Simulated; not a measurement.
# Ge3Te2S: a trial structure relaxed, part 3 of 3

Aim: relax a trial structure of Ge3Te2S and see where it ends.

DFT PBE, scalar-relativistic, plane waves, PAW.

**5. Second relaxation, mesh chosen anew**

The input, input.yaml:

```yaml
crystal:
  lattice:
    - [5.3644793272, 0.0, 0.0]
    - [-2.6822396636, 4.6457753755, 0.0]
    - [0.0, 0.0, 5.9260058832]
  atoms:
    - { symbol: Ge, position: [0.5, 0.0, 0.5] }
    - { symbol: Ge, position: [0.5, 0.5, 0.5] }
    - { symbol: Ge, position: [0.0, 0.5, 0.5] }
    - { symbol: Te, position: [0.3333333333, 0.6666666667, 0.0] }
    - { symbol: Te, position: [0.6666666667, 0.3333333333, 0.0] }
    - { symbol: S, position: [0.0, 0.0, 0.0] }
basis:
  ecutwfc: 420
kpoints:
  mp_grid: { grid: [12, 12, 6] }
hamiltonian:
  xc: pbe
scf:
  occupations: { method: gaussian, width: 0.1 }
output:
  forces: true
  stress: true
  eigenvalues: true
relax:
  adjacent_minimum: "off"
  f_tol: 0.01
  max_steps: 80
  cell: { stress_tol: 0.05 }
```

The run is started by

```
$ dft run input.yaml --threads 1 --pin off --max-ram 2560MiB --backend cpu --events-out ev --progress --plain --runs-dir out
```

What it wrote:

```text
Warning: RAYON_NUM_THREADS=1 ignored (pool sized by the plan → 1); use --threads N
Engine: dft, x86_64-unknown-linux-gnu
Pseudopotentials: kind: paw
Pseudopotential: Ge, paw, valence charge 14, recommended cutoff 420 eV (normal), Ge.paw
Pseudopotential: Te, paw, valence charge 16, recommended cutoff 420 eV (normal), Te.paw
Pseudopotential: S, paw, valence charge 6, recommended cutoff 420 eV (normal), S.paw
Functional definition: PBE
  parameter kappa = 0.804
  parameter beta = 0.06672455060314922
  exchange = pbe_x(kappa = kappa, mu = beta*pi^2/3)
  correlation = pbe_c(beta = beta)
Crystal: 6 atoms, lattice volume = 147.689 Å³
Basis set: ecut = 420 eV, 2869 PW (Γ), exchange–correlation on 72×72×80 points (8 copies of the dense FFT grid, shifted against one another)
Bands: 48, of which v1, the nominal top of the filled ones, is band 40 counted from 1 (39 counted from 0)
Symmetry: 24 space group operations
Space group: P6/mmm (ITA 191), of the structure as read, at distance tolerance 5.3e-5 Å
k-points: 76 of 864
Non-local potential: Ge, projectors of the file, l = 0: 2, l = 1: 2, l = 2: 3, l = 3: 1
Non-local potential: Te, projectors of the file, l = 0: 2, l = 1: 2, l = 2: 2, l = 3: 2
Non-local potential: S, projectors of the file, l = 0: 2, l = 1: 2, l = 2: 2
PAW form: soft (Blöchl's): semilocal exchange-correlation on the pseudo side does not see the compensation charge
PAW one-centre angular grid: Ge, 590 points (default); XC on 64 Gauss nodes
PAW one-centre angular grid: Te, 590 points (default); XC on 64 Gauss nodes
PAW one-centre angular grid: S, 110 points (default); XC on 64 Gauss nodes
Initial density: superposition of atomic densities (neutral atoms: chi_scale 0, normalization atom), corrected by the library's trained network
Initial wavefunctions: pseudopotential atomic-orbital guess
Functional: x = pbe(κ = 0.804, μ = 0.2195149727645171), c = pbe(β = 0.06672455060314922)
SCF iter   1: F=—  HF=-27744.054720 eV  |F-HF|=—  |Δ(HF+E_count)|=         —  Δρ=2.93e-3  dr2=3.90e-2  ethr=1.77e-3  ⟨swp⟩=8.2  Hψ=14524  notcnv=0  defer=3
preconditioner: auto → LDOS  [metal: Δε(μ)=0.051 eV  Ē_g=7.841 eV  σ=0.100 eV  W_gap=0.28  n_scr=28 (ndim 8)  ℏωp=16.7 eV  f_vac=0.020  D(μ)=1.89/eV (n_scr^D=8)  β→1.0]
SCF iter   2: F=—  HF=-27744.046509 eV  |F-HF|=—  |Δ(HF+E_count)|=   8.21e-3  Δρ=1.56e-3  dr2=8.28e-3  ethr=4.87e-5  ⟨swp⟩=2.0  Hψ=5377  notcnv=0  defer=10
SCF iter   3: F=—  HF=-27744.044876 eV  |F-HF|=—  |Δ(HF+E_count)|=   1.63e-3  Δρ=2.10e-4  dr2=4.95e-5  ethr=1.03e-5  ⟨swp⟩=2.0  Hψ=5772  notcnv=0  defer=10
SCF iter   4: F=—  HF=-27744.044800 eV  |F-HF|=—  |Δ(HF+E_count)|=   7.61e-5  Δρ=9.57e-5  dr2=1.17e-5  ethr=6.18e-8  ⟨swp⟩=2.0  Hψ=5819  notcnv=0  defer=10
SCF iter   5: F=—  HF=-27744.044797 eV  |F-HF|=—  |Δ(HF+E_count)|=   2.10e-6  Δρ=2.04e-5  dr2=6.53e-7  ethr=1.46e-8  ⟨swp⟩=2.0  Hψ=5791  notcnv=0  defer=10
SCF iter   6: F=-27744.044798 eV  HF=-27744.044798 eV  |F-HF|=2.29e-8  |Δ(HF+E_count)|=   6.64e-7  Δρ=5.22e-6  dr2=3.95e-8  ethr=1.25e-10  ⟨swp⟩=10.1  Hψ=16332  notcnv=0
SCF 1 converged in 6 iterations: F = -27744.044798 eV  dr2 = 3.95e-8
relax step   1: F+E_penalty+E_count = -27744.04479817 eV  Δ(F+E_penalty+E_count) = +0.000e0 eV  max|allowed force component| = 4.626e-18 eV/Å  Δτ_max = 0.0000 Å  P = -0.083 GPa  Ω = 147.689 Å³  (6 SCF iters, dr2 threshold 1.00e-7 eV, accepted)
Crystal: 6 atoms, lattice volume = 146.607 Å³
Initial density: handed on by an earlier stage of this run
Initial wavefunctions: those handed on with the density
iter 1 solved again at ethr=2.03e-6 eV; its pass at ethr=3.10e-3 eV (dr2=1.62e-3 eV) is discarded
SCF iter   1: F=—  HF=-27744.054438 eV  |F-HF|=—  |Δ(HF+E_count)|=         —  Δρ=7.00e-4  dr2=1.66e-3  ethr=2.03e-6  ⟨swp⟩=2.0  Hψ=19747  notcnv=0
preconditioner: auto → LDOS  [metal: Δε(μ)=0.044 eV  Ē_g=7.829 eV  σ=0.100 eV  W_gap=0.24  n_scr=28 (ndim 8)  ℏωp=16.8 eV  f_vac=0.021  D(μ)=2.54/eV (n_scr^D=20)  β→1.0]
SCF iter   2: F=—  HF=-27744.054210 eV  |F-HF|=—  |Δ(HF+E_count)|=   2.27e-4  Δρ=1.92e-4  dr2=1.21e-4  ethr=2.03e-6  ⟨swp⟩=2.1  Hψ=4468  notcnv=0
SCF iter   3: F=—  HF=-27744.054154 eV  |F-HF|=—  |Δ(HF+E_count)|=   5.65e-5  Δρ=6.82e-5  dr2=7.89e-6  ethr=1.51e-7  ⟨swp⟩=2.0  Hψ=5936  notcnv=0
SCF iter   4: F=-27744.054148 eV  HF=-27744.054148 eV  |F-HF|=8.51e-8  |Δ(HF+E_count)|=   5.72e-6  Δρ=1.19e-5  dr2=1.71e-7  ethr=7.50e-10  ⟨swp⟩=7.6  Hψ=16780  notcnv=0
SCF 2 converged in 4 iterations: F = -27744.054148 eV  dr2 = 1.71e-7
relax step   2: F+E_penalty+E_count = -27744.05414820 eV  Δ(F+E_penalty+E_count) = -9.350e-3 eV  max|allowed force component| = 9.059e-18 eV/Å  Δτ_max = 0.0000 Å  P = +0.055 GPa  Ω = 146.607 Å³  energy of the carried Pulay correction = +1.696e-4 eV  (4 SCF iters, dr2 threshold 6.00e-7 eV, accepted)
Crystal: 6 atoms, lattice volume = 146.699 Å³
Basis set: ecut = 420 eV, 2857 PW (Γ), exchange–correlation on 72×72×80 points (8 copies of the dense FFT grid, shifted against one another)
iter 1 solved again at ethr=3.29e-7 eV; its pass at ethr=3.10e-3 eV (dr2=2.63e-4 eV) is discarded
SCF iter   1: F=—  HF=-27744.054734 eV  |F-HF|=—  |Δ(HF+E_count)|=         —  Δρ=2.95e-4  dr2=2.09e-4  ethr=3.29e-7  ⟨swp⟩=3.0  Hψ=17264  notcnv=0
preconditioner: auto → LDOS  [metal: Δε(μ)=0.021 eV  Ē_g=7.822 eV  σ=0.100 eV  W_gap=0.12  n_scr=28 (ndim 8)  ℏωp=16.8 eV  f_vac=0.021  D(μ)=2.78/eV (n_scr^D=20)  β→1.0]
SCF iter   2: F=—  HF=-27744.054698 eV  |F-HF|=—  |Δ(HF+E_count)|=   3.60e-5  Δρ=6.83e-5  dr2=6.54e-6  ethr=2.61e-7  ⟨swp⟩=2.0  Hψ=4730  notcnv=0
SCF iter   3: F=—  HF=-27744.054668 eV  |F-HF|=—  |Δ(HF+E_count)|=   2.98e-5  Δρ=2.36e-5  dr2=5.37e-7  ethr=8.18e-9  ⟨swp⟩=2.0  Hψ=6701  notcnv=0
SCF iter   4: F=—  HF=-27744.054668 eV  |F-HF|=—  |Δ(HF+E_count)|=   4.57e-7  Δρ=7.61e-6  dr2=1.00e-7  ethr=1.07e-10  ⟨swp⟩=6.8  Hψ=16636  notcnv=0
SCF iter   5: F=-27744.054668 eV  HF=-27744.054668 eV  |F-HF|=8.55e-10  |Δ(HF+E_count)|=   2.11e-8  Δρ=1.67e-6  dr2=4.69e-9  ethr=1.07e-10  ⟨swp⟩=4.0  Hψ=12097  notcnv=0
SCF 3 converged in 5 iterations: F = -27744.054668 eV  dr2 = 4.69e-9
relax step   3: F+E_penalty+E_count = -27744.05466786 eV  Δ(F+E_penalty+E_count) = -5.197e-4 eV  max|allowed force component| = 4.433e-18 eV/Å  Δτ_max = 0.0000 Å  P = -0.058 GPa  Ω = 146.699 Å³  energy of the carried Pulay correction = +1.575e-4 eV  (5 SCF iters, dr2 threshold 8.59e-8 eV, accepted)
Crystal: 6 atoms, lattice volume = 146.506 Å³
iter 1 solved again at ethr=6.40e-8 eV; its pass at ethr=3.10e-3 eV (dr2=5.12e-5 eV) is discarded
SCF iter   1: F=—  HF=-27744.054766 eV  |F-HF|=—  |Δ(HF+E_count)|=         —  Δρ=7.79e-5  dr2=5.13e-5  ethr=6.40e-8  ⟨swp⟩=2.0  Hψ=16033  notcnv=0
preconditioner: auto → LDOS  [metal: Δε(μ)=0.025 eV  Ē_g=7.828 eV  σ=0.100 eV  W_gap=0.14  n_scr=28 (ndim 8)  ℏωp=16.8 eV  f_vac=0.021  D(μ)=2.76/eV (n_scr^D=20)  β→1.0]
SCF iter   2: F=—  HF=-27744.054736 eV  |F-HF|=—  |Δ(HF+E_count)|=   2.92e-5  Δρ=2.13e-5  dr2=2.11e-6  ethr=6.40e-8  ⟨swp⟩=2.0  Hψ=4395  notcnv=0
SCF iter   3: F=—  HF=-27744.054728 eV  |F-HF|=—  |Δ(HF+E_count)|=   8.46e-6  Δρ=4.89e-6  dr2=8.27e-8  ethr=2.64e-9  ⟨swp⟩=2.0  Hψ=4624  notcnv=0
SCF iter   4: F=-27744.054728 eV  HF=-27744.054728 eV  |F-HF|=9.47e-9  |Δ(HF+E_count)|=   4.29e-9  Δρ=1.93e-6  dr2=3.30e-9  ethr=1.83e-11  ⟨swp⟩=5.4  Hψ=13474  notcnv=0
SCF 4 converged in 4 iterations: F = -27744.054728 eV  dr2 = 3.30e-9
relax step   4: F+E_penalty+E_count = -27744.05472782 eV  Δ(F+E_penalty+E_count) = -5.996e-5 eV  max|allowed force component| = 1.465e-17 eV/Å  Δτ_max = 0.0000 Å  P = +0.018 GPa  Ω = 146.506 Å³  energy of the carried Pulay correction = +1.867e-4 eV  (4 SCF iters, dr2 threshold 1.47e-8 eV, accepted)
Basis set: ecut = 420 eV, 2857 PW (Γ), exchange–correlation on 80×80×80 points (8 copies of the dense FFT grid, shifted against one another)
Initial wavefunctions: pseudopotential atomic-orbital guess (no wavefunctions were taken with the density)
iter 1 solved again at ethr=2.48e-7 eV; its pass at ethr=3.10e-3 eV (dr2=1.98e-4 eV) is discarded
SCF iter   1: F=—  HF=-27744.054048 eV  |F-HF|=—  |Δ(HF+E_count)|=         —  Δρ=1.43e-4  dr2=6.67e-7  ethr=2.48e-7  ⟨swp⟩=3.0  Hψ=24195  notcnv=0
preconditioner: auto → LDOS  [metal: Δε(μ)=0.024 eV  Ē_g=7.829 eV  σ=0.100 eV  W_gap=0.13  n_scr=28 (ndim 8)  ℏωp=16.8 eV  f_vac=0.021  D(μ)=2.76/eV (n_scr^D=20)  β→1.0]
SCF iter   2: F=—  HF=-27744.054534 eV  |F-HF|=—  |Δ(HF+E_count)|=   4.86e-4  Δρ=2.89e-6  dr2=2.22e-8  ethr=8.34e-10  ⟨swp⟩=2.4  Hψ=6617  notcnv=0
SCF iter   3: F=—  HF=-27744.054534 eV  |F-HF|=—  |Δ(HF+E_count)|=   1.81e-8  Δρ=1.73e-6  dr2=3.60e-9  ethr=2.77e-11  ⟨swp⟩=2.0  Hψ=6717  notcnv=0
SCF iter   4: F=—  HF=-27744.054534 eV  |F-HF|=—  |Δ(HF+E_count)|=   2.02e-9  Δρ=4.15e-7  dr2=4.19e-10  ethr=4.50e-12  ⟨swp⟩=2.0  Hψ=6695  notcnv=0
Step cancelled. What follows is not a result of the run: it is the report of the last solve that finished, which converged after 4 SCF iterations.
Free energy (F): -27744.054728 eV
Harris-Foulkes:  -27744.054728 eV  (|F-HF|=9.47e-9)
Internal energy: -27744.040948 eV  (E = F + TS)
E sigma→0 (E₀):  -27744.047838 eV
Entropy (-TS):   -0.013780 eV (-2.297 meV/atom)
Fermi energy:    9.067817 eV
--- Per-component energies (eV) ---
  E_band       = -937.784802
  E_kinetic    = 793.520523
  E_local      = -9968.621132  (includes V_loc(G=0)·N_el)
  E_nonlocal   = 652.790631
  E_hartree    = 4875.869176
  E_xc         = -569.843849
  E_vxc        = -485.633663  (∫ρ·V_xc dr)
  E_paw        = -15972.383875  (= ΣΔE_a)
  E_vpaw       = -1681.583290  (= ΣTr[D̂ρ^β])
  E_aug_tail   = 0.000574  (compensation charges beyond the density's cutoff)
  E_ewald      = -7555.372995
  E_smearing   = -0.013780  (= −TS)
  E_closure    = -0.000000  (closes the sum)
  Σ components = -27744.054728   (vs F -27744.054728, Δ=0.00e0)
--- Forces (eV/Å), atoms counted from 1 ---
  atom   1  Ge     0.00000000     0.00000000     0.00000000
  atom   2  Ge    -0.00000000     0.00000000     0.00000000
  atom   3  Ge    -0.00000000    -0.00000000     0.00000000
  atom   4  Te     0.00000000    -0.00000000    -0.00000000
  atom   5  Te    -0.00000000     0.00000000     0.00000000
  atom   6  S     -0.00000000     0.00000000     0.00000000
  max |Σ_I F_I| component: 2.31e-18 eV/Å
--- Stress (GPa, compression-positive) ---
       -0.007436      -0.000000       0.000000
       -0.000000      -0.007436       0.000000
        0.000000       0.000000      -0.003360
  P = ⅓ Tr σ = -0.0061 GPa (-0.061 kbar)
--- Band table (eV; the first three rows and the last of 76) ---
  k-point 0: bands = ["-28.6607", "-28.6607", "-28.6314", "-28.6314", "-28.5803", "-28.5803", "-28.5650", "-28.5650", "-28.5631", "-28.5302", "-15.8808", "-15.8191", "-15.8191", "-15.8166", "-15.7701", "-15.7701", "-15.7469", "-15.7177", "-15.7076", "-15.7076", "-15.7018", "-15.7018", "-15.6093", "-15.6093", "-15.5393", "-4.9430", "-1.9406", "-0.9274", "-0.8314", "2.8246", "2.8246", "3.1446", "4.6225", "5.0680", "5.0680", "5.6572", "5.6572", "7.5193", "7.6845", "7.6845", "8.2377", "9.9797", "9.9797", "12.2994", "12.2994", "12.4453", "13.2535", "14.1682"]
  k-point 1: bands = ["-28.6607", "-28.6607", "-28.6314", "-28.6314", "-28.5803", "-28.5803", "-28.5650", "-28.5650", "-28.5631", "-28.5302", "-15.8808", "-15.8191", "-15.8191", "-15.8166", "-15.7701", "-15.7701", "-15.7469", "-15.7177", "-15.7076", "-15.7076", "-15.7018", "-15.7018", "-15.6093", "-15.6093", "-15.5393", "-4.8897", "-1.9998", "-1.1397", "-0.7995", "2.9177", "2.9177", "3.7027", "4.2960", "5.1232", "5.1232", "5.3549", "5.3549", "7.5419", "7.5419", "8.0681", "8.1750", "10.4636", "10.4636", "11.2934", "12.2475", "12.2475", "13.5007", "14.6268"]
  k-point 2: bands = ["-28.6607", "-28.6607", "-28.6314", "-28.6314", "-28.5803", "-28.5803", "-28.5650", "-28.5650", "-28.5630", "-28.5302", "-15.8807", "-15.8190", "-15.8190", "-15.8166", "-15.7701", "-15.7701", "-15.7468", "-15.7177", "-15.7077", "-15.7077", "-15.7017", "-15.7017", "-15.6093", "-15.6093", "-15.5393", "-4.7695", "-2.1958", "-1.4115", "-0.7320", "3.1644", "3.1644", "3.8029", "4.7705", "4.7705", "5.0344", "5.2503", "5.2503", "7.2531", "7.2531", "8.0277", "9.1224", "9.2997", "11.5142", "11.5142", "12.1869", "12.1869", "14.0766", "15.7761"]
  k-point 75: bands = ["-28.6771", "-28.6493", "-28.6493", "-28.6148", "-28.5817", "-28.5726", "-28.5726", "-28.5636", "-28.5433", "-28.5433", "-15.8103", "-15.8103", "-15.7739", "-15.7739", "-15.7566", "-15.7548", "-15.7523", "-15.7325", "-15.7325", "-15.7215", "-15.6988", "-15.6988", "-15.6403", "-15.6403", "-15.6218", "-2.8396", "-2.8396", "-2.8191", "-0.7735", "-0.7735", "2.2917", "4.6384", "5.7873", "5.7873", "7.4076", "7.4253", "7.4253", "8.5030", "8.5030", "8.8633", "8.8633", "9.9309", "10.1621", "10.1621", "11.0841", "11.6089", "13.5261", "13.5261"]
End of that report.
Error: SIGTERM received: cancelled by the caller after 4 completed SCF iterations
```

Wall time 2.5 min (1 thread of Intel Xeon at 2.70GHz, shared host).

Time ran out before the run ended; nothing from it is used below.

**6. What came out**

The summary covers parts 1 to 3. Changes of volume or cell count from the first structure of part 1.

```
                              quantity                                                                       value
symmetry at the end (tolerance 0.05 Å)                                                space group P6/mmm (No. 191)
                     conventional cell  a = 5.364 Å, b = 5.364 Å, c = 5.926 Å, α = 90.00°, β = 90.00°, γ = 120.00°
                                volume                                                               24.61 Å³/atom
              energy over the elements                                                               +0.49 eV/atom
                       gap on the mesh                                                                none (metal)
```

The space group P6/mmm (No. 191) is kept, and the volume per atom grows by 1.6 % from the first guess. With a positive formation energy it can't be a ground state. No finished test with a distortion of lower symmetry is shown, so the end may be a saddle point. The runs treat Te without spin-orbit coupling.
